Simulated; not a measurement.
Debugging an equation of state with a fit of ZrBeB, space group P-6m2 (the Python package of the program (0.2.0)).

Run as a notebook:

**Cell 1**
```python
import dft as az
import numpy as np
```

**Cell 2**
```python
vectors0 = np.array([
    [3.413267, 0.0, 0.0],
    [-1.706634, 2.955976, 0.0],
    [0.0, 0.0, 3.496023],
])
sites = [
    ("Zr", [0.0, 0.0, 0.0]),
    ("Be", [1 / 3, 2 / 3, 0.5]),
    ("B", [2 / 3, 1 / 3, 0.5]),
]
```

**Cell 3**
```python
def crystal_on(cell):
    crystal = az.Crystal(lattice=az.Lattice.of(cell))
    for symbol, position in sites:
        crystal = crystal.atom(symbol, position)
    return crystal
```

**Cell 4**
```python
# scale the volume, keep shape and fractions
volumes, energies, pressures = [], [], []
for scale in np.linspace(0.95, 1.07, 5):
    cell = vectors0 * scale ** (1 / 3)
    base = (
        crystal_on(cell).calculation()
        .functional("PBEsol")
        .basis(420)
        .occupations("Marzari-Vanderbilt")
        .scf(extra_bands=-2)
        .kpoints(10, 10, 8)
        .stress()
    )
    report = base.run(threads=1).report
    volumes.append(abs(np.linalg.det(cell)) / len(sites))
    energies.append(report["free_energy_ev"] / len(sites))
    pressures.append(np.trace(report["stress_gpa"]) / 3)
    print(f"V = {volumes[-1]:8.4f} A^3/atom  F = {energies[-1]:.5f} eV/atom  P = {pressures[-1]:8.3f} GPa")
```
Output:
```text
Traceback (most recent call last):
  File "<cell 4>", line 14, in <module>
    report = base.run(threads=1).report
             ~~~~~~~~^^^^^^^^^^^
  ...
dft.RefusalError: YAML parse error: error: line 18 column 18: invalid u64
  --> <input>:18:18
   |
16 |   xc: pbesol
17 | scf:
18 |   n_extra_bands: -2
   |                  ^ invalid u64
19 |   occupations:
20 |     method: cold
   |
```

What is wrong, and how is it mended?

The fault: a negative count of extra bands. The change:

```diff
--- before
+++ after
@@
         .occupations("Marzari-Vanderbilt")
-        .scf(extra_bands=-2)
         .kpoints(10, 10, 8)
```

Notebook, run cell by cell (the value of a cell's last expression is shown):

(earlier cells as before)

In [4]:
```python
# scale the volume, keep shape and fractions
volumes, energies, pressures = [], [], []
for scale in np.linspace(0.95, 1.07, 5):
    cell = vectors0 * scale ** (1 / 3)
    base = (
        crystal_on(cell).calculation()
        .functional("PBEsol")
        .basis(420)
        .occupations("Marzari-Vanderbilt")
        .kpoints(10, 10, 8)
        .stress()
    )
    report = base.run(threads=1).report
    volumes.append(abs(np.linalg.det(cell)) / len(sites))
    energies.append(report["free_energy_ev"] / len(sites))
    pressures.append(np.trace(report["stress_gpa"]) / 3)
    print(f"V = {volumes[-1]:8.4f} A^3/atom  F = {energies[-1]:.5f} eV/atom  P = {pressures[-1]:8.3f} GPa")
```
```text
V =  11.1699 A^3/atom  F = -1457.82664 eV/atom  P =    5.360 GPa
V =  11.5226 A^3/atom  F = -1457.83176 eV/atom  P =   -0.555 GPa
V =  11.8753 A^3/atom  F = -1457.82480 eV/atom  P =   -5.640 GPa
V =  12.2281 A^3/atom  F = -1457.80745 eV/atom  P =  -10.015 GPa
V =  12.5808 A^3/atom  F = -1457.78115 eV/atom  P =  -13.784 GPa
```

In [5]:
```python
# third-order Birch-Murnaghan: a cubic in V^(-2/3)
x = np.array(volumes) ** (-2 / 3)
poly = np.polynomial.Polynomial.fit(x, energies, 3).convert()
roots = poly.deriv().roots()
x0 = min((r.real for r in roots if abs(r.imag) < 1e-9 and poly.deriv(2)(r.real) > 0), key=lambda r: abs(r - x.mean()))
v0 = x0 ** -1.5
b0 = 4 / 9 * poly.deriv(2)(x0) * v0 ** (-7 / 3) * 160.21766
b1 = 4 + 2 / 3 * x0 * poly.deriv(3)(x0) / poly.deriv(2)(x0)
print(f"V0 = {v0:.4f} A^3/atom, B0 = {b0:.1f} GPa, dB/dP = {b1:.2f}")
```
```text
V0 = 11.4871 A^3/atom, B0 = 181.2 GPa, dB/dP = 3.93
```

Reading the output:
- Absolute energies stand on the zero of these potentials, so only differences at equal settings mean something.
- Shape and fractional positions are held along the curve, so the bulk modulus is an upper value where they are free to relax.
- The mesh is modest for a metal, so energies can be off by several to tens of meV an atom and pressures by half a GPa or more; differences at equal mesh fare better.
- Pressure is positive in compression.
- This cell is a computed structure, which may not be the phase found in nature.
- Hardware and time: 12 s on 1 thread of Intel(R) Xeon(R) Processor @ 2.30GHz, on a shared host, peak memory 0.54 GiB.
